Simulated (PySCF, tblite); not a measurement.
# C₅H₁₂Si: infrared bands and NMR shifts

Wanted: the infrared bands and NMR shifts of C₅H₁₂Si (`C=C[Si](C)(C)C`), by calculation.

The runs use tblite 0.8.0 and PySCF 2.14.0, with density-fitted response routines of our own; the level of theory stands in each step. All values are computed, except where a source is named. Atoms are numbered from 0 throughout.

## 1. Starting geometry

18 atoms, charge 0, multiplicity 1; geometry from: GFN2-xTB.

Bonds of the start (Å): C0–C1 1.32, C1–Si2 1.89, Si2–C3 1.91, Si2–C4 1.91, Si2–C5 1.91, C0–H6 1.08, C0–H7 1.08, C1–H8 1.08, C3–H9 1.09, C3–H10 1.09, C3–H11 1.09, C4–H12 1.09, C4–H13 1.09, C4–H14 1.09, C5–H15 1.09, C5–H16 1.09, C5–H17 1.09.

## 2. Harmonic vibrations with GFN2-xTB

Job settings and geometry (Å):

```
{"job": {"kind": "ir", "xc": "GFN2-xTB", "basis": "xTB"}, "charge": 0, "multiplicity": 1}
C      2.158943     0.939537    -1.095898
C      1.563659     0.589085     0.033031
Si    -0.194322    -0.102472     0.178978
C     -1.345045     1.284670     0.812489
C     -0.822028    -0.724430    -1.510586
C     -0.178370    -1.536771     1.438244
H      3.160032     1.343380    -1.127794
H      1.667641     0.835600    -2.049409
H      2.115812     0.718670     0.957187
H     -2.368647     0.936023     0.912653
H     -1.350988     2.131299     0.132435
H     -1.026318     1.647692     1.784970
H     -0.901100     0.088896    -2.225273
H     -1.805271    -1.176922    -1.422463
H     -0.154474    -1.470638    -1.930842
H      0.219598    -1.213678     2.395553
H     -1.180057    -1.918344     1.612873
H      0.432176    -2.365280     1.092194
```

**Question.** This job is followed by: GIAO PBE0/pcSseg-1 NMR shielding, non-relativistic, gas phase. What will the session give for the following? strongest single infrared mode (GFN2-xTB); zero-point energy (GFN2-xTB); 13C shifts against TMS (PBE0/pcSseg-1, means over atoms taken as alike); 1H shifts against TMS (PBE0/pcSseg-1, means over atoms taken as alike); 29Si shifts against TMS (PBE0/pcSseg-1).

As calculated:

```
                                                               quantity                                                  value
                              strongest single infrared mode (GFN2-xTB)                                   872 cm⁻¹, 271 km/mol
                                           zero-point energy (GFN2-xTB)                                          95.4 kcal/mol
13C shifts against TMS (PBE0/pcSseg-1, means over atoms taken as alike)                                 148.8, 139.1, -1.2 ppm
 1H shifts against TMS (PBE0/pcSseg-1, means over atoms taken as alike)                             6.53, 6.30, 5.95, 0.09 ppm
                                29Si shifts against TMS (PBE0/pcSseg-1)                                               -6.8 ppm
                               measured, and computed on the same scale  H8 δ 6.11, 6.53; H6 δ 5.88, 6.30; H7 δ 5.63, 5.95 ppm
```

What this shows: No mode is imaginary among the 48: a minimum at this level. The strongest single mode, at 872 cm⁻¹, has its largest shares on Si2, H16, H9 and H13 (the list is cut at 4 atoms). Unscaled tight-binding wavenumbers are off by several per cent, some by more. Its intensities can rank the bands wrongly. C1 (alkene CH) lies farthest downfield among carbon, at 148.8 ppm; the olefinic region. H8 (hydrogen on an alkene CH) lies farthest downfield among hydrogen, at 6.53 ppm; attached to an sp2 carbon and in the plane of the double bond. 3 measured 1H shifts can be compared: mean absolute error 0.39 ppm, mean signed error +0.39 ppm. Vibration, temperature and solvent are missing from the calculation, and it holds one conformer, so part of the miss against the measured shifts is not the functional's.

**Sources of the measured values.**

Pretsch, Buehlmann, Badertscher, Structure Determination of Organic Compounds, 4th ed. (2009) reports, for a solution: 1H shift of H8 against TMS 6.11 ppm; 1H shift of H6 against TMS 5.88 ppm; 1H shift of H7 against TMS 5.63 ppm.

One of the runs behind this, the PBE0/pcSseg-1 NMR shielding run (18 atoms in its input), took 17 s of wall time on one thread (processor not recorded).
